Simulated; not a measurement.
# TaSi₂ with one H guest: a line through an energy map

Aim: follow the energy of TaSi₂ with one H guest (10 atoms in the cell) along one coordinate, place of H10 along a1, with the other held at place of H10 along a2 = 0.667.

The COD entry's cell or inner coordinates are ideal or old and differ from later refinements, so a difference from it is no clean test against experiment.

Method: DFT PBE, scalar-relativistic, plane waves, PAW.

2 further runs of the same task are left out: 2 set aside as unsound or not needed.

### Step 1. The system as given

Symmetry: P6_222, No. 180, hexagonal system. Conventional cell: a = 4.805 Å, b = 4.805 Å, c = 6.599 Å, α = 90.00°, β = 90.00°, γ = 120.00°. Ta (site symmetry 222) has 10 Si at 2.62 to 2.84 Å as nearest neighbours. Around Si (site symmetry 2) lie 5 Si at 2.57 to 2.84 Å and 5 Ta at 2.62 to 2.84 Å.

Structure file:

```xyz
9
Lattice="4.8051 0.0000 0.0000 -2.4026 4.1613 0.0000 0.0000 0.0000 6.5989" Properties=species:S:1:pos:R:3 pbc="T T T"
Ta    2.4026    0.0000    3.2994
Ta    1.2013    2.0807    5.4991
Ta   -1.2013    2.0807    1.0998
Si    0.0000    1.3226    3.2994
Si    3.6597    0.6613    5.4991
Si    1.2571    3.5000    1.0998
Si    2.4026    2.8387    3.2994
Si   -1.2571    3.5000    5.4991
Si    1.1454    0.6613    1.0998
```

It is the result of an earlier relaxation at this level (volume 14.66 Å³/atom; gap on the mesh: none (metal)).

### Step 2. The scan

Atoms count from 1 in the order of the input.

A guest moved over a lattice plane through the rigid host; the plane is (1 0 1) of the conventional cell, through Si7.

The axes are (1) place of H10 along a1: 6 values from 0.000 to 0.833, periodic; (2) place of H10 along a2: 6 values from 0.000 to 0.833, periodic.

Nothing else is relaxed (host rigid, guest held in the plane). Points are written as (first, second).

The two vectors of the plane (Å): (-2.403, -4.161, 6.599); (2.403, -4.161, 0.000).

### Step 3. Grid point (0/6, 4/6) of the map's two axes

Input file input.yaml:

```yaml
crystal:
  lattice:
    - [4.8051009206, 0.0, 0.0]
    - [-2.4025504603, 4.161339465, 0.0]
    - [0.0, 0.0, 6.5988658849]
  atoms:
    - { symbol: Ta, position: [0.5, 0.0, 0.5] }
    - { symbol: Ta, position: [0.5, 0.5, 0.8333333333] }
    - { symbol: Ta, position: [0.0, 0.5, 0.1666666667] }
    - { symbol: Si, position: [0.1589199921, 0.3178399842, 0.5] }
    - { symbol: Si, position: [0.8410800079, 0.1589199921, 0.8333333333] }
    - { symbol: Si, position: [0.6821600158, 0.8410800079, 0.1666666667] }
    - { symbol: Si, position: [0.8410800079, 0.6821600158, 0.5] }
    - { symbol: Si, position: [0.1589199921, 0.8410800079, 0.8333333333] }
    - { symbol: Si, position: [0.3178399842, 0.1589199921, 0.1666666667] }
    - { symbol: H, position: [0.8410800079, 0.0154933491, 0.5] }
basis:
  ecutwfc: 420
kpoints:
  mp_grid: { grid: [9, 9, 6] }
hamiltonian:
  xc: pbe
scf:
  occupations: { method: gaussian, width: 0.15 }
output:
  forces: true
  stress: true
  eigenvalues: true
  write_density: true
  write_potential: true
  elf: true
  volumetric_format: npy
```

Run with:

```sh
$ dft run input.yaml --threads 4 --pin off --max-ram 8192MiB --backend cpu --events-out ev --progress --plain --runs-dir out
```

The log of the run:

```text
Warning: RAYON_NUM_THREADS=4 ignored (pool sized by the plan → 4); use --threads N
Engine: dft, aarch64-unknown-linux-gnu
Pseudopotentials: kind: paw
Pseudopotential: Ta, paw, valence charge 13, recommended cutoff 420 eV (normal), Ta.paw
Pseudopotential: Si, paw, valence charge 4, recommended cutoff 420 eV (normal), Si.paw
Pseudopotential: H, paw, valence charge 1, recommended cutoff 420 eV (normal), H.paw
Functional definition: PBE
  parameter kappa = 0.804
  parameter beta = 0.06672455060314922
  exchange = pbe_x(kappa = kappa, mu = beta*pi^2/3)
  correlation = pbe_c(beta = beta)
Crystal: 10 atoms, lattice volume = 131.949 Å³
Basis set: ecut = 420 eV, 2543 PW (Γ), exchange–correlation on 72×72×90 points (8 copies of the dense FFT grid, shifted against one another)
Bands: 42, of which v1, the nominal top of the filled ones, is band 32 counted from 1 (31 counted from 0)
Symmetry: 1 space group operations
Space group: P1 (ITA 1), of the structure as read, at distance tolerance 5.1e-5 Å
k-points: 244 of 486 (time reversal used)
Non-local potential: Ta, projectors of the file, l = 0: 3, l = 1: 2, l = 2: 2, l = 3: 1
Non-local potential: Si, projectors of the file, l = 0: 2, l = 1: 2, l = 2: 2
Non-local potential: H, projectors of the file, l = 0: 2, l = 1: 1
PAW form: soft (Blöchl's): semilocal exchange-correlation on the pseudo side does not see the compensation charge
PAW one-centre angular grid: Ta, 590 points (default); XC on 64 Gauss nodes
PAW one-centre angular grid: Si, 110 points (default); XC on 64 Gauss nodes
PAW one-centre angular grid: H, 110 points (default); XC on 64 Gauss nodes
Initial density: superposition of atomic densities (neutral atoms: chi_scale 0, normalization atom), corrected by the library's trained network
Initial wavefunctions: pseudopotential atomic-orbital guess
Functional: x = pbe(κ = 0.804, μ = 0.2195149727645171), c = pbe(β = 0.06672455060314922)
SCF iter   1: F=—  HF=-33629.630196 eV  |F-HF|=—  |Δ(HF+E_count)|=         —  Δρ=5.91e-3  dr2=5.47e-2  ethr=1.77e-3  ⟨swp⟩=6.9  Hψ=47656  notcnv=0
preconditioner: auto → Kerker (q_TF=auto, 2.418 Å⁻¹)  [metal: Δε(μ)=0.008 eV  Ē_g=7.608 eV  σ=0.150 eV  W_gap=0.03  n_scr=22 (ndim 8)  ℏωp=20.4 eV  f_vac=0.000  D(μ)=2.07/eV (n_scr^D=8)]
SCF iter   2: F=—  HF=-33629.624698 eV  |F-HF|=—  |Δ(HF+E_count)|=   5.50e-3  Δρ=3.12e-3  dr2=1.13e-2  ethr=8.55e-5  ⟨swp⟩=1.5  Hψ=12507  notcnv=0
SCF iter   3: F=—  HF=-33629.624173 eV  |F-HF|=—  |Δ(HF+E_count)|=   5.25e-4  Δρ=7.40e-4  dr2=8.05e-4  ethr=1.76e-5  ⟨swp⟩=2.6  Hψ=13841  notcnv=0
SCF iter   4: F=—  HF=-33629.624087 eV  |F-HF|=—  |Δ(HF+E_count)|=   8.55e-5  Δρ=1.04e-4  dr2=1.28e-5  ethr=1.26e-6  ⟨swp⟩=2.0  Hψ=13711  notcnv=0
SCF iter   5: F=—  HF=-33629.624056 eV  |F-HF|=—  |Δ(HF+E_count)|=   3.19e-5  Δρ=3.13e-5  dr2=3.28e-6  ethr=2.00e-8  ⟨swp⟩=2.0  Hψ=14439  notcnv=0
SCF iter   6: F=-33629.624055 eV  HF=-33629.624055 eV  |F-HF|=2.82e-8  |Δ(HF+E_count)|=   3.84e-7  Δρ=8.25e-6  dr2=9.08e-8  ethr=1.56e-10  ⟨swp⟩=14.0  Hψ=79471  notcnv=0
SCF 1 converged in 6 iterations: F = -33629.624055 eV  dr2 = 9.08e-8
SCF converged after 6 iterations
Free energy (F): -33629.624055 eV
Harris-Foulkes:  -33629.624055 eV  (|F-HF|=2.82e-8)
Internal energy: -33629.600654 eV  (E = F + TS)
E sigma→0 (E₀):  -33629.612355 eV
Entropy (-TS):   -0.023401 eV (-2.340 meV/atom)
Fermi energy:    15.319500 eV
--- Per-component energies (eV) ---
  E_band       = -256.367204
  E_kinetic    = 1383.319479
  E_local      = -2364.851264  (includes V_loc(G=0)·N_el)
  E_nonlocal   = 198.930386
  E_hartree    = 903.687961
  E_xc         = -1009.450094
  E_vxc        = -923.201045  (∫ρ·V_xc dr)
  E_paw        = -28268.859390  (= ΣΔE_a)
  E_vpaw       = -357.936903  (= ΣTr[D̂ρ^β])
  E_aug_tail   = -0.000986  (compensation charges beyond the density's cutoff)
  E_ewald      = -4472.376746
  E_smearing   = -0.023401  (= −TS)
  E_closure    = 0.000000  (closes the sum)
  Σ components = -33629.624055   (vs F -33629.624055, Δ=0.00e0)
--- Forces (eV/Å), atoms counted from 1 ---
  atom   1  Ta    -3.29487929    -0.09821947    -0.01170887
  atom   2  Ta    -0.28970176    -0.04092910    -0.31101415
  atom   3  Ta    -0.28191094     0.06735447     0.23088897
  atom   4  Si     1.51922208     3.10871095    -0.12589500
  atom   5  Si    -0.34405235     0.27843280     0.71988087
  atom   6  Si    -0.33770085    -0.28658855    -0.62474153
  atom   7  Si     0.89632146    -2.33673374     0.09703030
  atom   8  Si     0.09042879    -0.14457296     0.05318813
  atom   9  Si     0.09163367     0.15236775    -0.04945726
  atom  10  H      1.95062864    -0.69982000     0.02182895
  max |Σ_I F_I| component: 1.05e-5 eV/Å
--- Stress (GPa, compression-positive) ---
        7.725862       0.999871      -0.046013
        0.999871       8.400167       0.306011
       -0.046012       0.306011       2.623444
  P = ⅓ Tr σ = 6.2498 GPa (62.498 kbar)
--- Band table (eV; the first three rows and the last of 244) ---
  k-point 0: bands = ["-52.4726", "-52.4384", "-52.4264", "-19.3791", "-19.1372", "-19.1314", "-19.1092", "-19.0695", "-19.0147", "-18.9780", "-18.9565", "-18.9365", "0.9218", "3.9382", "5.0423", "7.2915", "8.8290", "9.0218", "9.2168", "9.2320", "10.2154", "10.6918", "11.1948", "11.5623", "11.6399", "12.4768", "12.4959", "12.5888", "12.6403", "12.9826", "12.9976", "13.6291", "15.8817", "16.9409", "17.8459", "18.0664", "18.2400", "18.6160", "18.7929", "18.8182", "18.9562", "19.0018"]
  k-point 1: bands = ["-52.4725", "-52.4387", "-52.4262", "-19.3792", "-19.1593", "-19.1053", "-19.1027", "-19.0691", "-19.0174", "-18.9848", "-18.9701", "-18.9244", "0.9917", "3.5547", "5.4399", "7.3620", "8.6779", "9.1049", "9.2418", "9.5464", "10.1400", "10.3617", "10.5937", "11.3222", "11.6648", "12.3969", "12.6005", "12.7418", "12.9806", "13.0529", "13.4062", "13.5744", "16.2382", "16.8622", "17.5010", "17.9562", "18.2113", "18.6028", "18.6919", "18.9180", "19.0298", "19.0824"]
  k-point 2: bands = ["-52.4723", "-52.4392", "-52.4258", "-19.3793", "-19.1750", "-19.0956", "-19.0718", "-19.0649", "-19.0253", "-19.0040", "-18.9846", "-18.9119", "1.1621", "3.0140", "6.0036", "7.5729", "8.5107", "9.2217", "9.2593", "9.5841", "9.9917", "10.1324", "10.3944", "10.7345", "11.6017", "12.2864", "12.5251", "12.7991", "12.9990", "13.1688", "13.4510", "14.8144", "16.6232", "16.9865", "17.4898", "17.6477", "18.2304", "18.4819", "18.6635", "18.7356", "18.9248", "19.0887"]
  k-point 243: bands = ["-52.4719", "-52.4370", "-52.4284", "-19.3909", "-19.1727", "-19.1380", "-19.0989", "-19.0524", "-19.0194", "-18.9955", "-18.9444", "-18.9240", "2.1332", "4.4905", "5.1544", "6.1783", "6.9160", "7.5069", "8.3671", "9.3080", "10.1466", "10.9689", "11.2077", "11.8336", "12.1749", "12.5550", "12.8472", "12.9447", "13.4342", "13.6784", "14.4202", "14.8839", "15.4583", "16.0985", "16.8784", "17.2261", "17.6016", "17.7805", "18.1849", "18.5437", "18.9679", "19.2853"]
```

Wall time 36 s (4 threads of Arm Neoverse V2, shared host); peak memory 1.1 GiB.

Density in a lattice plane of the grid's cell (edges 4.81 and 4.81 Å, at 0.500 of the third edge), which holds Ta and Si and H.

Values in e/Å³, 12 rows by 12 columns:
```
0.37 0.33 0.30 0.52 2.50 4.43 4.40 2.56 0.71 0.78 0.82 0.50
0.41 0.40 0.33 0.51 1.62 2.49 1.68 0.57 0.41 0.52 0.49 0.36
0.41 0.38 0.28 0.32 0.48 0.49 0.34 0.30 0.39 0.40 0.18 0.18
0.39 0.29 0.24 0.26 0.28 0.26 0.24 0.29 0.38 0.22 0.08 0.22
0.30 0.24 0.27 0.33 0.32 0.27 0.24 0.30 0.36 0.26 0.25 0.34
0.25 0.30 0.37 0.40 0.37 0.29 0.24 0.29 0.38 0.40 0.37 0.29
0.30 0.35 0.26 0.26 0.35 0.29 0.24 0.27 0.33 0.33 0.27 0.24
0.38 0.21 0.08 0.22 0.38 0.29 0.24 0.26 0.28 0.26 0.24 0.29
0.44 0.19 0.18 0.40 0.38 0.29 0.33 0.49 0.48 0.33 0.30 0.41
0.58 0.37 0.40 0.40 0.34 0.55 1.67 2.49 1.62 0.55 0.46 0.65
0.56 0.38 0.34 0.31 0.54 2.54 4.39 4.43 2.53 0.75 1.08 1.12
0.40 0.31 0.28 0.34 1.67 4.31 3.50 4.31 1.79 0.99 2.00 0.89
```
Columns run along the first of these edges and rows up along the second, over one cell in 12 and 12 even steps from the bottom left corner. Atoms in the plane (fractional): Ta at (0.50, 0.00), Si at (0.16, 0.32), Si at (0.84, 0.68), H at (0.84, 0.02).

ELF in the same plane.

Ten even steps from ' ' (0.06) to '@' (0.98):
```
==++++++==::..--****==::::++**++::--##@@@@%%##++
++******==....==**##**++****++::::==##%%%%##++++
**####**==....--****##****==::..--++**##**++====
**####**--....::--======::....--==****++--::::--
**####++--::..............::--==++++==::....::--
******==--::::......::::::--==++++==::::----::--
**++++==------======------==++++++--::::--::::==
++========++******++++======++++==--::::::::--++
==--==++****####****++======++++++==========++++
--==++************++++==--==++************++++==
==++++++========++++====--==++**######****++====
++++==::::::::--==++++==--==++++******++========
++--::::----::--++**++==------========----====++
==::..::--::--++****++--::::......::::::--==++++
==::....::--++####++--::................--==++**
**--..::--**####++--....::======--::....--++**##
##++--==**####++--..::==****##**++--..::++##%%%%
##++++++****==::..--++****++**##**--::==%%@@@@%%
**++++++++==::..::++**++::::==**++::--##@@@@@@%%
++==++++==::....==**++..  ..++**==::**@@@@@@@@**
```
Columns run along the first of these edges and rows up along the second, over one cell in 24 and 20 even steps from the bottom left corner. Atoms in the plane (fractional): Ta at (0.50, 0.00), Si at (0.16, 0.32), Si at (0.84, 0.68), H at (0.84, 0.02).

Both are smooth fields of the valence electrons: close to the nuclei they are not physical.

The highest ELF values outside the cores: 0.98 at H; 0.80 on the Si–Ta line, 0.9 Å from Si; 0.77 beside Si, off the lines to its neighbours, 1.0 Å from Si.

### Step 4. The run at (1/6, 4/6) of the map's two axes

Edit input.yaml of step 3 so:

```diff
@@ -15,3 +15,3 @@
     - { symbol: Si, position: [0.3178399842, 0.1589199921, 0.1666666667] }
-    - { symbol: H, position: [0.8410800079, 0.0154933491, 0.5] }
+    - { symbol: H, position: [0.6744133412, -0.1511733176, 0.6666666667] }
 basis:
```

Run with:

```sh
$ dft run input.yaml --threads 4 --pin off --max-ram 8192MiB --backend cpu --events-out ev --progress --plain --runs-dir out
```

The log of the run, shortened:

```text
Warning: RAYON_NUM_THREADS=4 ignored (pool sized by the plan → 4); use --threads N
[...]
Pseudopotentials: kind: paw
Pseudopotential: Ta, paw, valence charge 13, recommended cutoff 420 eV (normal), Ta.paw
Pseudopotential: Si, paw, valence charge 4, recommended cutoff 420 eV (normal), Si.paw
Pseudopotential: H, paw, valence charge 1, recommended cutoff 420 eV (normal), H.paw
Functional definition: PBE
[...]
Crystal: 10 atoms, lattice volume = 131.949 Å³
Basis set: ecut = 420 eV, 2543 PW (Γ), exchange–correlation on 72×72×90 points (8 copies of the dense FFT grid, shifted against one another)
Bands: 42, of which v1, the nominal top of the filled ones, is band 32 counted from 1 (31 counted from 0)
Symmetry: 1 space group operations
Space group: P1 (ITA 1), of the structure as read, at distance tolerance 5.1e-5 Å
k-points: 244 of 486 (time reversal used)
[...]
SCF converged after 6 iterations
Free energy (F): -33630.175790 eV
[...]
E sigma→0 (E₀):  -33630.161459 eV
Entropy (-TS):   -0.028660 eV (-2.866 meV/atom)
Fermi energy:    15.313182 eV
[...]
--- Forces (eV/Å), atoms counted from 1 ---
  atom   1  Ta    -1.10784686     0.52462041    -0.79826053
  atom   2  Ta    -0.04696075    -0.89758870     0.44458982
  atom   3  Ta    -0.02745324    -0.00273734     0.00762395
  atom   4  Si    -0.13557406     0.15765687    -0.32898474
  atom   5  Si    -0.06382480     1.30212024     1.05864124
  atom   6  Si    -0.05898132    -0.05494270    -0.01990018
  atom   7  Si     0.90109891    -0.65402183    -0.91396529
  atom   8  Si    -0.04201900    -0.17736084     0.32379150
[...]
--- Stress (GPa, compression-positive) ---
        3.372145      -1.368962       0.100649
       -1.368962       4.730918       0.465349
        0.100649       0.465349       6.755827
  P = ⅓ Tr σ = 4.9530 GPa (49.530 kbar)
--- Band table (eV; the first three rows and the last of 244) ---
[...]
```

Wall time 37 s (4 threads of Arm Neoverse V2, shared host); peak memory 1.1 GiB.

Density in a lattice plane of the grid's cell (edges 4.81 and 6.60 Å, at 0.841 of the third edge), which holds Si and H.

Values in e/Å³, 12 rows by 8 columns:
```
0.34 0.33 0.37 0.25 0.20 0.30 0.30 0.24
0.41 0.09 0.23 0.33 0.23 0.33 0.33 0.30
0.38 0.33 0.43 0.33 0.27 0.53 0.43 0.26
0.31 0.38 0.38 0.32 0.36 1.43 0.82 0.27
0.38 0.34 0.38 1.09 0.89 0.57 0.49 0.36
0.42 0.35 0.53 2.45 1.91 0.41 0.40 0.38
0.34 0.28 0.34 1.08 0.85 0.34 0.35 0.37
0.23 0.22 0.23 0.27 0.33 0.38 0.36 0.28
0.24 0.26 0.26 0.25 0.38 0.38 0.35 0.33
0.28 0.32 0.29 0.24 0.37 0.14 0.17 0.39
0.24 0.31 0.27 0.19 0.29 0.35 0.34 0.30
0.23 0.37 0.32 0.18 0.21 0.36 0.33 0.20
```
Columns run along the first of these edges and rows up along the second, over one cell in 8 and 12 even steps from the bottom left corner. Atoms in the plane (fractional): Si at (0.68, 0.17), Si at (0.16, 0.83), H at (0.67, 0.67).

ELF in the same plane.

Ten even steps from ' ' (0.17) to '@' (0.97):
```
==++++******==::....--++++++--::..::
++--::::::==++--::..::--====------==
++::..--..::++++::....::------==++**
**::..::..==**++--::::::----::--==**
++==----++####++--::--++**++::..::==
++****######++--..::**@@@@@@++....--
==++****++--..      ==@@@@@@**::..--
++****==::  ......  ..++####++--::==
**##**--  ..--++++==..  --==++==--==
**##**--  ..++****++::  ::++**++====
++**++::  ..==++++==..  --******====
======::      ......  ::==****++====
::::::::....      ..--++****++==----
....::::--::::::--++**####****++--::
::::::--------==++####++----==++++--
==------------==****==::::..::++**++
==--==----::::--++++--..--::..++**++
----====--::..::--====::::..::++++--
::--==++==--....::==++****++++==::..
::==**##**++--....::++******==::....
```
Columns run along the first of these edges and rows up along the second, over one cell in 18 and 20 even steps from the bottom left corner. Atoms in the plane (fractional): Si at (0.68, 0.17), Si at (0.16, 0.83), H at (0.67, 0.67).

Both are smooth fields of the valence electrons: close to the nuclei they are not physical.

Maxima of ELF outside the ion cores: 0.98 at H; 0.78 on the Si–Ta line, 0.9 Å from Si; 0.78 beside Si, off the lines to its neighbours, 1.0 Å from Si.

### Step 5. Point (3/6, 4/6) of the map's two axes

Edit input.yaml of step 4 so:

```diff
@@ -15,3 +15,3 @@
     - { symbol: Si, position: [0.3178399842, 0.1589199921, 0.1666666667] }
-    - { symbol: H, position: [0.6744133412, -0.1511733176, 0.6666666667] }
+    - { symbol: H, position: [0.3410800079, -0.4845066509, 1.0] }
 basis:
```

Run with:

```sh
$ dft run input.yaml --threads 4 --pin off --max-ram 8192MiB --backend cpu --events-out ev --progress --plain --runs-dir out
```

The log of the run, shortened:

```text
Warning: RAYON_NUM_THREADS=4 ignored (pool sized by the plan → 4); use --threads N
[...]
Pseudopotentials: kind: paw
Pseudopotential: Ta, paw, valence charge 13, recommended cutoff 420 eV (normal), Ta.paw
Pseudopotential: Si, paw, valence charge 4, recommended cutoff 420 eV (normal), Si.paw
Pseudopotential: H, paw, valence charge 1, recommended cutoff 420 eV (normal), H.paw
Functional definition: PBE
[...]
Crystal: 10 atoms, lattice volume = 131.949 Å³
Basis set: ecut = 420 eV, 2543 PW (Γ), exchange–correlation on 72×72×90 points (8 copies of the dense FFT grid, shifted against one another)
Bands: 42, of which v1, the nominal top of the filled ones, is band 32 counted from 1 (31 counted from 0)
Symmetry: 1 space group operations
Space group: P1 (ITA 1), of the structure as read, at distance tolerance 5.1e-5 Å
k-points: 244 of 486 (time reversal used)
[...]
SCF converged after 7 iterations
Free energy (F): -33628.337288 eV
[...]
E sigma→0 (E₀):  -33628.323849 eV
Entropy (-TS):   -0.026879 eV (-2.688 meV/atom)
Fermi energy:    15.254938 eV
[...]
--- Forces (eV/Å), atoms counted from 1 ---
  atom   1  Ta    -0.00702661     0.05581835    -0.13172628
  atom   2  Ta     6.76552840    -0.63715721    -8.86695574
  atom   3  Ta    -0.49046982    -0.16906888    -0.14006910
  atom   4  Si    -0.02542436     0.01235345    -0.06422452
  atom   5  Si    -0.24104316    -0.17053402    -0.23957553
  atom   6  Si     0.65036464     0.70326443     0.33040646
  atom   7  Si     0.09832332     0.04977237    -0.13269699
  atom   8  Si    -0.21547691     0.22729750    -0.35166084
[...]
--- Stress (GPa, compression-positive) ---
        8.317430      -0.533025      -6.582774
       -0.533025       3.221113       0.227751
       -6.582774       0.227751      14.951267
  P = ⅓ Tr σ = 8.8299 GPa (88.299 kbar)
--- Band table (eV; the first three rows and the last of 244) ---
[...]
```

It took 38 s on 4 threads of Arm Neoverse V2, shared host; peak memory 1.1 GiB.

(Part 1 of 2 ends here.)
